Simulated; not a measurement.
# The cluster Hg₂TeF₂: one molecule under many settings

How do the results and run time of the cluster Hg₂TeF₂ respond when the settings are drawn wide?

Method: the settings change from run to run; program: unnamed code, Gaussian basis.

1 further run of the same task is left out (set aside as unsound or not needed). Runs told in other sessions of the task aren't counted.

**1. The geometry**

An earlier PBE0-D4/def2-SVP relaxation fixed the geometry. Hg, Te take a core potential in def2 sets; no spin-orbit term is included.

5 atoms, charge 0, spin multiplicity 1.

Atoms are counted from 1 here; the program's logs count them from 0.

Bond lengths: Hg1–Te3 2.608 Å, Hg1–F4 1.962 Å, Hg2–Te3 2.608 Å, Hg2–F5 1.962 Å. Angles: Te3–Hg1–F4 179.5°, Te3–Hg2–F5 179.6°, Hg1–Te3–Hg2 90.7°.

**2. BLYP/def2-mTZVP**

Input file in.yaml:

```yaml
crystal:
  periodic: [false, false, false]
  atoms:
    - {symbol: Hg, position_ang: [1.434055, -0.661344, -0.989753]}
    - {symbol: Hg, position_ang: [-1.376032, 0.374392, 1.200815]}
    - {symbol: Te, position_ang: [0.325709, -1.601501, 1.175636]}
    - {symbol: F, position_ang: [2.278646, 0.033020, -2.618694]}
    - {symbol: F, position_ang: [-2.662378, 1.855433, 1.231995]}
basis:
  gaussian: {orbitals: def2-mTZVP}
hamiltonian: {xc: {name: BLYP}}
scf: {omitted_lower_state_checks: [starts]}
```

The run is started by

```console
$ dft run in.yaml --threads 4 --pin off --events-out ev --progress --plain --max-ram 3916MiB
```

Log:

```text
Functional definition: BLYP
  name "BLYP"
  cite "Becke, Phys. Rev. A 38, 3098 (1988) doi:10.1103/PhysRevA.38.3098"
  cite "Lee, Yang & Parr, Phys. Rev. B 37, 785 (1988) doi:10.1103/PhysRevB.37.785"
  parameter beta = 0.0042
  parameter a = 0.04918
  parameter b = 0.132
  parameter c = 0.2533
  parameter d = 0.349
  exchange = b88_x(beta = beta)
  correlation = lyp_c(a = a, b = b, c = c, d = d)
these checks for a lower state are left out or cut short: starts
1370 factors; their error is unknown
mean field evaluation 1: about -21072.7569 eV, gradient 7.4e1 eV
mean field evaluation 2: about -20736.9614 eV, gradient 3.8e2 eV
mean field evaluation 4: about -21075.0436 eV, gradient 5.3e1 eV
mean field evaluation 8: about -21081.9166 eV, gradient 6.3e-1 eV
mean field evaluation 16: about -21081.7838 eV, gradient 1.6e-4 eV
mean field -21081.78376155 eV, -774.7412634906 hartree, gradient 6.6e-5 eV, S^2 0.000000; 0 other end points of the search recorded, 0 dependent functions left out
reference -21081.78415115 eV, -774.7412778082 hartree; 41, 41 occupied and 105, 105 virtual orbitals, 1370 factors
Total energy: -21081.78415115 eV, -774.7412778082 hartree
Checks for a lower state left out: starts
```

Run time: 2.9 s. Hardware: 4 threads of Arm Neoverse N1, shared host.

**3. CAM-B3LYP/def2-TZVP**

Set apart from the defaults: charge +1, multiplicity 2, restricted open-shell orbitals, D3(BJ) with three-body dispersion.

Changes to in.yaml since step 2:

```diff
@@ -9,4 +9,7 @@
 basis:
-  gaussian: {orbitals: def2-mTZVP}
-hamiltonian: {xc: {name: BLYP}}
+  gaussian: {orbitals: def2-TZVP}
+total_charge: 1
+magnetization: {spin_polarized: false, initial_magnetization: 1}
+hamiltonian: {xc: {name: CAM-B3LYP}, dispersion: d3bjatm}
 scf: {omitted_lower_state_checks: [starts]}
+output: {forces: true}
```

Launched as before.

Log:

```text
Functional definition: CAM-B3LYP
  name "CAM-B3LYP"
  cite "Yanai, Tew & Handy, Chem. Phys. Lett. 393, 51 (2004) doi:10.1016/j.cplett.2004.06.011"
  cite "Iikura, Tsuneda, Yanai & Hirao, J. Chem. Phys. 115, 3540 (2001) doi:10.1063/1.1383587"
  cite "Becke, Phys. Rev. A 38, 3098 (1988) doi:10.1103/PhysRevA.38.3098"
  cite "Lee, Yang & Parr, Phys. Rev. B 37, 785 (1988) doi:10.1103/PhysRevB.37.785"
  cite "Vosko, Wilk & Nusair, Can. J. Phys. 58, 1200 (1980) doi:10.1139/p80-159"
  parameter alpha = 0.19
  parameter beta = 0.46
  parameter omega = 0.33/bohr
  parameter ac = 0.81
  # Exact exchange under (alpha + beta erf(omega r))/r, Becke's under what is left of 1/r.
  exchange = (1 - alpha - beta)*b88_x + beta*b88_x_sr(omega) + alpha*exact_x + beta*exact_x_lr(omega)
  correlation = (1 - ac)*vwn5_c + ac*lyp_c
these checks for a lower state are left out or cut short: starts
1566 factors; their error is unknown
295 factors; integrals over basis functions are off by at most 1.0e-4 eV
mean field evaluation 1: about -21053.1238 eV, gradient 1.1e2 eV
mean field evaluation 2: about -20634.5279 eV, gradient 4.0e2 eV
mean field evaluation 4: about -21071.1378 eV, gradient 1.8e1 eV
mean field evaluation 8: about -21071.8867 eV, gradient 2.1e-1 eV
mean field evaluation 16: about -21072.0242 eV, gradient 2.8e-3 eV
mean field -21072.02417207 eV, -774.3826051926 hartree, gradient 5.2e-5 eV, S^2 0.750000; 0 other end points of the search recorded, 0 dependent functions left out
the calculation of the forces begins
reference -21072.02431779 eV, -774.3826105476 hartree; 41, 40 occupied and 157, 158 virtual orbitals, 1566 factors
Total energy: -21072.20950502 eV, -774.3894160529 hartree
Atom 0 at     1.434055    -0.661344    -0.989753 Å, force     0.553681     0.296745    -0.915064 eV/Å
Atom 1 at    -1.376032     0.374392     1.200815 Å, force    -0.774283     0.788822     0.117855 eV/Å
Atom 2 at     0.325709    -1.601501     1.175636 Å, force     0.018110    -0.088586     0.064957 eV/Å
Atom 3 at     2.278646     0.033020    -2.618694 Å, force    -0.402380    -0.312008     0.757985 eV/Å
Atom 4 at    -2.662378     1.855433     1.231995 Å, force     0.604872    -0.684973    -0.025733 eV/Å
Dipole moment:     0.230132    -1.132436     0.831530 e Å
Checks for a lower state left out: starts
```

It took 14 s on 4 threads of Arm Neoverse N1, shared host; peak memory 0.87 GiB.

Largest force 1.112 eV/Å.

**4. HSE06/def2-SVP**

Set apart from the defaults: unrestricted orbitals, atoms shaken by 0.08 Å, D4 dispersion.

Input file in.yaml:

```yaml
crystal:
  periodic: [false, false, false]
  atoms:
    - {symbol: Hg, position_ang: [1.332671, -0.711536, -0.979906]}
    - {symbol: Hg, position_ang: [-1.426221, 0.231277, 1.195454]}
    - {symbol: Te, position_ang: [0.438258, -1.537660, 1.381144]}
    - {symbol: F, position_ang: [2.316986, -0.002455, -2.496478]}
    - {symbol: F, position_ang: [-2.729237, 1.836253, 1.253840]}
basis:
  gaussian: {orbitals: def2-SVP}
magnetization: {spin_polarized: true, initial_magnetization: 0}
hamiltonian: {xc: {name: HSE06}, dispersion: d4}
scf: {omitted_lower_state_checks: [starts]}
```

Same command.

Log:

```text
Functional definition: HSE06
  name "HSE06"
  cite "Heyd, Scuseria & Ernzerhof, J. Chem. Phys. 118, 8207 (2003) doi:10.1063/1.1564060"
  cite "Krukau, Vydrov, Izmaylov & Scuseria, J. Chem. Phys. 125, 224106 (2006) doi:10.1063/1.2404663"
  cite "Heyd & Scuseria, J. Chem. Phys. 120, 7274 (2004) doi:10.1063/1.1668634"
  cite "Ernzerhof & Perdew, J. Chem. Phys. 109, 3313 (1998) doi:10.1063/1.476928"
  cite "Perdew, Burke & Ernzerhof, Phys. Rev. Lett. 77, 3865 (1996) doi:10.1103/PhysRevLett.77.3865"
  parent pbe
  parameter a = 0.25
  parameter omega = 0.11/bohr
  # The whole range is PBE's own exchange, as in plane waves. The composition of these papers is wPBEh.
  exchange = pbe_x - a*pbe_x_sr(omega) + a*exact_x_sr(omega)
  correlation = pbe_c
these checks for a lower state are left out or cut short: starts
1237 factors; integrals over basis functions are off by at most 3.5e-4 eV
91 factors; integrals over basis functions are off by at most 7.5e-7 eV
mean field evaluation 1: about -21064.4673 eV, gradient 4.2e1 eV
mean field evaluation 2: about -20945.8779 eV, gradient 1.8e2 eV
mean field evaluation 4: about -21069.6848 eV, gradient 1.8e1 eV
mean field evaluation 8: about -21071.0970 eV, gradient 5.6e-1 eV
mean field evaluation 16: about -21071.3757 eV, gradient 3.9e-4 eV
mean field -21071.37572825 eV, -774.3587753216 hartree, gradient 1.6e-5 eV, S^2 0.000000; 0 other end points of the search recorded, 0 dependent functions left out
reference -21071.37576731 eV, -774.3587767572 hartree; 41, 41 occupied and 77, 77 virtual orbitals, 1237 factors
Total energy: -21071.52217628 eV, -774.3641571875 hartree
Checks for a lower state left out: starts
```

Run time: 6.5 s. Hardware: 4 threads of Arm Neoverse N1, shared host.

⟨S²⟩ 0.000.

**5. SVWN5/def2-mTZVPP**

Input file in.yaml:

```yaml
crystal:
  periodic: [false, false, false]
  atoms:
    - {symbol: Hg, position_ang: [1.434055, -0.661344, -0.989753]}
    - {symbol: Hg, position_ang: [-1.376032, 0.374392, 1.200815]}
    - {symbol: Te, position_ang: [0.325709, -1.601501, 1.175636]}
    - {symbol: F, position_ang: [2.278646, 0.033020, -2.618694]}
    - {symbol: F, position_ang: [-2.662378, 1.855433, 1.231995]}
basis:
  gaussian: {orbitals: def2-mTZVPP}
hamiltonian: {xc: {name: SVWN5}}
scf: {omitted_lower_state_checks: [starts]}
output: {forces: true}
```

Same command.

Log:

```text
Functional definition: SVWN5
  name "SVWN5"
  cite "Dirac, Proc. Camb. Phil. Soc. 26, 376 (1930) doi:10.1017/S0305004100016108"
  cite "Slater, Phys. Rev. 81, 385 (1951) doi:10.1103/PhysRev.81.385"
  cite "Vosko, Wilk & Nusair, Can. J. Phys. 58, 1200 (1980) doi:10.1139/p80-159"
  exchange = slater_x
  correlation = vwn5_c
these checks for a lower state are left out or cut short: starts
1388 factors; their error is unknown
mean field evaluation 1: about -21020.3615 eV, gradient 7.3e1 eV
mean field evaluation 2: about -20752.6060 eV, gradient 3.6e2 eV
mean field evaluation 4: about -21023.9272 eV, gradient 4.8e1 eV
mean field evaluation 8: about -21029.2142 eV, gradient 3.5e-1 eV
mean field evaluation 16: about -21029.0839 eV, gradient 1.1e-3 eV
mean field -21029.08390710 eV, -772.8045795608 hartree, gradient 4.1e-5 eV, S^2 0.000000; 0 other end points of the search recorded, 0 dependent functions left out
the calculation of the forces begins
reference -21029.08396773 eV, -772.8045817889 hartree; 41, 41 occupied and 115, 115 virtual orbitals, 1388 factors
Total energy: -21029.08396773 eV, -772.8045817889 hartree
Atom 0 at     1.434055    -0.661344    -0.989753 Å, force    -0.266746    -0.143393     0.441044 eV/Å
Atom 1 at    -1.376032     0.374392     1.200815 Å, force     0.372457    -0.376914    -0.059063 eV/Å
Atom 2 at     0.325709    -1.601501     1.175636 Å, force    -0.082183     0.404186    -0.296686 eV/Å
Atom 3 at     2.278646     0.033020    -2.618694 Å, force     0.059346     0.032415    -0.098577 eV/Å
Atom 4 at    -2.662378     1.855433     1.231995 Å, force    -0.082874     0.083705     0.013282 eV/Å
Dipole moment:     0.131387    -0.646772     0.474976 e Å
Checks for a lower state left out: starts
```

It took 2.1 s on 4 threads of Arm Neoverse N1, shared host.

Largest force 0.535 eV/Å, dipole 3.91 D.

**6. The runs in one table**

```csv
level,charge,multiplicity,geometry,functions,energy (eV),time
BLYP/def2-mTZVP,0,1,relaxed,146,-21081.784,2.9 s
CAM-B3LYP/def2-TZVP,1,2,relaxed,198,-21072.210,14 s
HSE06/def2-SVP,0,1,shaken,118,-21071.522,6.5 s
SVWN5/def2-mTZVPP,0,1,relaxed,156,-21029.084,2.1 s
```

**7. What came out**

```
                                         quantity                      value
                                             runs                          4
                                         quickest   SVWN5/def2-mTZVPP, 2.1 s
                                          slowest  CAM-B3LYP/def2-TZVP, 14 s
spread of total energies, same state and geometry                    52.7 eV
```

In words: Run time spans a factor of 7, from SVWN5/def2-mTZVPP to CAM-B3LYP/def2-TZVP. The jobs differ in tasks and options as well as level. Total energies at one charge and spin differ by 53 eV between levels, so only differences within one level mean anything. At the PBE0-D4/def2-SVP geometry and in the same state, the sound runs without point charges leave forces up to 0.54 eV/Å (SVWN5/def2-mTZVPP).
